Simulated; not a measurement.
# Sn: a listed cell, distorted in several ways, part 2 of 2

How do energy, forces, pressure and gap of Sn change under further strains and shifts, swapped elements, distortions that keep the symmetry, other functionals? Each case is one self-consistent run.

DFT PBE, scalar-relativistic, plane waves, PAW. The steps go on from the part before.

## Step 8: A distortion that keeps the symmetry

Against the listed cell: strain xx, yy, zz, yz, xz, xy = +4.7, +4.7, +4.7, +0.0, +0.0, +0.0 %.

Input file input.yaml:

```yaml
crystal:
  lattice:
    - [0.0, 3.397623904, 3.397623904]
    - [3.397623904, 0.0, 3.397623904]
    - [3.397623904, 3.397623904, 0.0]
  atoms:
    - { symbol: Sn, position: [0.5, 0.5, 0.5] }
    - { symbol: Sn, position: [0.75, 0.75, 0.75] }
basis:
  ecutwfc: 420
kpoints:
  mp_grid: { grid: [12, 12, 12] }
hamiltonian:
  xc: pbe
scf:
  occupations: { method: gaussian, width: 0.1 }
output:
  forces: true
  stress: true
  eigenvalues: true
```

The run is started by

```sh
> dft run input.yaml --threads 1 --pin off --max-ram 1331MiB --backend cpu --events-out ev --progress --plain --runs-dir out
```

The program printed, cut to the lines that bear on the results:

```text
Warning: RAYON_NUM_THREADS=1 ignored (pool sized by the plan → 1); use --threads N
[...]
Pseudopotentials: kind: paw
Pseudopotential: Sn, paw, valence charge 14, recommended cutoff 420 eV (normal), Sn.paw
Functional definition: PBE
[...]
Crystal: 2 atoms, lattice volume = 78.443 Å³
Basis set: ecut = 420 eV, 1471 PW (Γ), exchange–correlation on 72×72×72 points (8 copies of the dense FFT grid, shifted against one another)
Bands: 18, of which v1, the nominal top of the filled ones, is band 14 counted from 1 (13 counted from 0)
Symmetry: 48 space group operations
Space group: Fd-3m (ITA 227), of the structure as read, at distance tolerance 4.3e-5 Å
k-points: 72 of 1728
[...]
SCF iter   1: F=—  HF=-12048.396079 eV  |F-HF|=—  |Δ(HF+E_count)|=         —  Δρ=9.12e-4  dr2=1.30e-3  ethr=1.77e-3  ⟨swp⟩=5.9  Hψ=6636  notcnv=0
[...]
SCF iter   7: F=-12048.395355 eV  HF=-12048.395355 eV  |F-HF|=4.85e-8  |Δ(HF+E_count)|=   2.45e-7  Δρ=1.08e-5  dr2=6.17e-8  ethr=3.57e-10  ⟨swp⟩=6.2  Hψ=5459  notcnv=0
[...]
SCF converged after 7 iterations
Free energy (F): -12048.395355 eV
[...]
E sigma→0 (E₀):  -12048.394735 eV
Entropy (-TS):   -0.001241 eV (-0.621 meV/atom)
Fermi energy:    6.156026 eV
[...]
--- Forces (eV/Å), atoms counted from 1 ---
  atom   1  Sn     0.00000000     0.00000000     0.00000000
  atom   2  Sn     0.00000000     0.00000000     0.00000000
[...]
--- Stress (GPa, compression-positive) ---
       -1.912725       0.000000       0.000000
       -0.000000      -1.912725       0.000000
        0.000000      -0.000000      -1.912725
  P = ⅓ Tr σ = -1.9127 GPa (-19.127 kbar)
--- Band table (eV; the first three rows and the last of 72) ---
  k-point 0: bands = ["-15.2703", "-15.2703", "-15.2703", "-15.2278", "-15.2278", "-15.0174", "-15.0174", "-15.0146", "-15.0146", "-15.0146", "-3.5567", "4.6472", "6.2850", "6.2850", "6.2850", "8.3267", "8.3267", "8.3267"]
[...]
```

Wall time 12 s (1 thread of an x86-64 CPU, shared host); peak memory 0.41 GiB.

## Step 9: A distortion of lower symmetry

Against the listed cell: strain xx, yy, zz, yz, xz, xy = -0.5, -0.5, +1.0, +0.0, +0.0, +0.0 %.

Input file input.yaml:

```yaml
crystal:
  lattice:
    - [0.0, 3.230767608, 3.279451608]
    - [3.230767608, 0.0, 3.279451608]
    - [3.230767608, 3.230767608, 0.0]
  atoms:
    - { symbol: Sn, position: [0.5, 0.5, 0.5] }
    - { symbol: Sn, position: [0.75, 0.75, 0.75] }
basis:
  ecutwfc: 420
kpoints:
  mp_grid: { grid: [10, 10, 10] }
hamiltonian:
  xc: pbe
scf:
  occupations: { method: gaussian, width: 0.1 }
output:
  forces: true
  stress: true
  eigenvalues: true
  write_density: true
  write_potential: true
  elf: true
  volumetric_format: npy
```

The run is started by

```sh
> dft run input.yaml --threads 1 --pin off --max-ram 1331MiB --backend cpu --events-out ev --progress --plain --runs-dir out
```

The program printed, cut to the lines that bear on the results:

```text
Warning: RAYON_NUM_THREADS=1 ignored (pool sized by the plan → 1); use --threads N
[...]
[... 3 set-up lines as earlier in the session ...]
[...]
Crystal: 2 atoms, lattice volume = 68.461 Å³
Basis set: ecut = 420 eV, 1363 PW (Γ), exchange–correlation on 64×64×64 points (8 copies of the dense FFT grid, shifted against one another)
Bands: 18, of which v1, the nominal top of the filled ones, is band 14 counted from 1 (13 counted from 0)
Symmetry: 16 space group operations
Space group: I41/amd (ITA 141), of the structure as read, at distance tolerance 4.1e-5 Å
k-points: 102 of 1000
[...]
SCF iter   1: F=—  HF=-12048.375410 eV  |F-HF|=—  |Δ(HF+E_count)|=         —  Δρ=7.22e-4  dr2=4.48e-4  ethr=1.77e-3  ⟨swp⟩=5.8  Hψ=9668  notcnv=0
[...]
SCF iter   7: F=-12048.374597 eV  HF=-12048.374597 eV  |F-HF|=2.31e-9  |Δ(HF+E_count)|=   3.22e-7  Δρ=3.60e-6  dr2=8.65e-9  ethr=3.57e-10  ⟨swp⟩=7.5  Hψ=12287  notcnv=0
[...]
SCF converged after 7 iterations
Free energy (F): -12048.374597 eV
[...]
E sigma→0 (E₀):  -12048.374019 eV
Entropy (-TS):   -0.001154 eV (-0.577 meV/atom)
Fermi energy:    7.798797 eV
[...]
--- Forces (eV/Å), atoms counted from 1 ---
  atom   1  Sn    -0.00000000    -0.00000000     0.00000000
  atom   2  Sn     0.00000000    -0.00000000     0.00000000
[...]
--- Stress (GPa, compression-positive) ---
        3.288371       0.000000       0.000000
        0.000000       3.288371       0.000000
        0.000000       0.000000       2.851455
  P = ⅓ Tr σ = 3.1427 GPa (31.427 kbar)
--- Band table (eV; the first three rows and the last of 102) ---
  k-point 0: bands = ["-13.8791", "-13.8791", "-13.8730", "-13.8190", "-13.8166", "-13.5156", "-13.5070", "-13.5070", "-13.5040", "-13.4989", "-2.7860", "7.1554", "7.8233", "7.9243", "7.9243", "9.9461", "9.9461", "10.0070"]
[...]
```

Wall time 20 s (1 thread of an x86-64 CPU, shared host); peak memory 0.4 GiB.

Axes a, b and c in the maps are those of this run's conventional cell (a, b, c = 4.569, 4.569, 6.559 Å).

Density in a lattice plane of the grid's cell (edges 4.57 and 6.56 Å, at 0.000 of the third edge), which holds Sn.

Values in e/Å³, 12 rows by 8 columns:
```
 0.01  0.01  0.02  0.03  0.03  0.03  0.02  0.01
 0.03  0.03  0.02  0.02  0.01  0.02  0.02  0.03
 0.10  0.07  0.03  0.01  0.01  0.01  0.03  0.07
 0.39  0.24  0.08  0.03  0.01  0.03  0.08  0.24
 4.42  1.31  0.20  0.06  0.03  0.06  0.20  1.31
16.45  3.79  0.34  0.13  0.10  0.13  0.34  3.79
 4.42  1.33  0.37  0.31  0.38  0.31  0.37  1.33
 0.39  0.32  0.37  1.35  4.52  1.35  0.37  0.32
 0.10  0.13  0.34  3.66 15.86  3.66  0.34  0.13
 0.03  0.06  0.20  1.34  4.53  1.34  0.20  0.06
 0.01  0.03  0.08  0.23  0.38  0.23  0.08  0.03
 0.01  0.01  0.03  0.07  0.10  0.07  0.03  0.01
```
Columns run along the first of these edges and rows up along the second, over one cell in 8 and 12 even steps from the bottom left corner. Atoms in the plane (fractional): Sn at (0.00, 0.50), Sn at (0.50, 0.25).

ELF in the same plane.

Ten even steps from '0' (0.00) to '9' (0.61):
```
0000011222110000
0000000000000000
0000000000000000
2211000000000112
5543100000001345
6665310000013566
5555531000135555
2355552101255553
0035565323565530
0014577656775410
0025798666897520
2346996555699643
5569964323469965
6689752000257986
5677541000145776
2356553000355653
0125555323555521
0013555555555310
0001356666653100
0000134555431000
```
Columns run along the first of these edges and rows up along the second, over one cell in 16 and 20 even steps from the bottom left corner. Atoms in the plane (fractional): Sn at (0.00, 0.50), Sn at (0.50, 0.25).

Both are smooth fields of the valence electrons: close to the nuclei they are not physical.

Outside the cores ELF peaks at 0.65 on the Sn–Sn line, 1.4 Å from Sn.

## Step 10: Functional and cell changed: PBEsol

Against the listed cell: strain xx, yy, zz, yz, xz, xy = +1.8, +1.8, +1.8, +0.0, +0.0, +0.0 %.

Input file input.yaml:

```yaml
crystal:
  lattice:
    - [0.0, 3.305546232, 3.305546232]
    - [3.305546232, 0.0, 3.305546232]
    - [3.305546232, 3.305546232, 0.0]
  atoms:
    - { symbol: Sn, position: [0.5, 0.5, 0.5] }
    - { symbol: Sn, position: [0.75, 0.75, 0.75] }
basis:
  ecutwfc: 420
kpoints:
  mp_grid: { grid: [12, 12, 12] }
hamiltonian:
  xc: pbesol
scf:
  occupations: { method: gaussian, width: 0.1 }
output:
  forces: true
  stress: true
  eigenvalues: true
```

The run is started by

```sh
> dft run input.yaml --threads 1 --pin off --max-ram 1331MiB --backend cpu --events-out ev --progress --plain --runs-dir out
```

The program printed, cut to the lines that bear on the results:

```text
Warning: RAYON_NUM_THREADS=1 ignored (pool sized by the plan → 1); use --threads N
[...]
[... 2 set-up lines as earlier in the session ...]
Functional definition: PBEsol
[...]
Crystal: 2 atoms, lattice volume = 72.237 Å³
Basis set: ecut = 420 eV, 1411 PW (Γ), exchange–correlation on 64×64×64 points (8 copies of the dense FFT grid, shifted against one another)
Bands: 18, of which v1, the nominal top of the filled ones, is band 14 counted from 1 (13 counted from 0)
[... 2 set-up lines as earlier in the session ...]
k-points: 72 of 1728
[...]
SCF iter   1: F=—  HF=-11899.501374 eV  |F-HF|=—  |Δ(HF+E_count)|=         —  Δρ=2.47e-3  dr2=5.40e-3  ethr=1.77e-3  ⟨swp⟩=5.9  Hψ=6760  notcnv=0
[...]
SCF iter   7: F=-11899.498416 eV  HF=-11899.498416 eV  |F-HF|=2.85e-8  |Δ(HF+E_count)|=   6.56e-7  Δρ=3.43e-6  dr2=8.74e-9  ethr=3.57e-10  ⟨swp⟩=7.3  Hψ=6482  notcnv=0
[...]
SCF converged after 7 iterations
Free energy (F): -11899.498416 eV
[...]
E sigma→0 (E₀):  -11899.497773 eV
Entropy (-TS):   -0.001286 eV (-0.643 meV/atom)
Fermi energy:    6.958135 eV
[...]
--- Forces (eV/Å), atoms counted from 1 ---
  atom   1  Sn     0.00000000    -0.00000000     0.00000000
  atom   2  Sn    -0.00000000    -0.00000000     0.00000000
[...]
--- Stress (GPa, compression-positive) ---
       -1.235596      -0.000000      -0.000000
       -0.000000      -1.235596      -0.000000
        0.000000      -0.000000      -1.235596
  P = ⅓ Tr σ = -1.2356 GPa (-12.356 kbar)
--- Band table (eV; the first three rows and the last of 72) ---
  k-point 0: bands = ["-14.5342", "-14.5342", "-14.5342", "-14.4807", "-14.4807", "-14.2127", "-14.2127", "-14.2127", "-14.2089", "-14.2089", "-3.2794", "5.9189", "7.0762", "7.0762", "7.0762", "9.1299", "9.1299", "9.1299"]
[...]
```

Run time: 12 s. Hardware: 1 thread of an x86-64 CPU, shared host; peak memory 0.39 GiB.

## Step 11: All points side by side

What follows sums up all 2 parts.

| step | case | energy (meV/atom) | pressure (GPa) | largest force (eV/Å) | gap on the mesh (eV) |
| --- | --- | --- | --- | --- | --- |
| 2 | another functional, on a distorted cell: LDA | n/a | -3.8 | 0.00 | 0.00 |
| 6 | substitution of an element: Sn → Si | n/a | -8.3 | 0.00 | 0.82 |
| 8 | a distortion that keeps the symmetry | +0.0 | -1.9 | 0.00 | 0.00 |
| 9 | a distortion of lower symmetry | +10.4* | 3.1 | 0.00 | 0.00 |
| 10 | functional and cell changed: PBEsol | n/a | -1.2 | 0.00 | 0.00 |

Energies are counted from step 8, with the smearing taken to zero; a star marks another k mesh, which can shift energies by itself, so starred rows don't rank against the others. Other atoms or functionals have another zero of energy (n/a). A gap of 0.00 means none on the mesh at this level.

What this shows: The distorted cells of the listed formula and level show no gap on the mesh.

The gaps are Kohn-Sham values of a semilocal functional, not quasiparticle or optical gaps. Such gaps usually fall short of the measured ones.
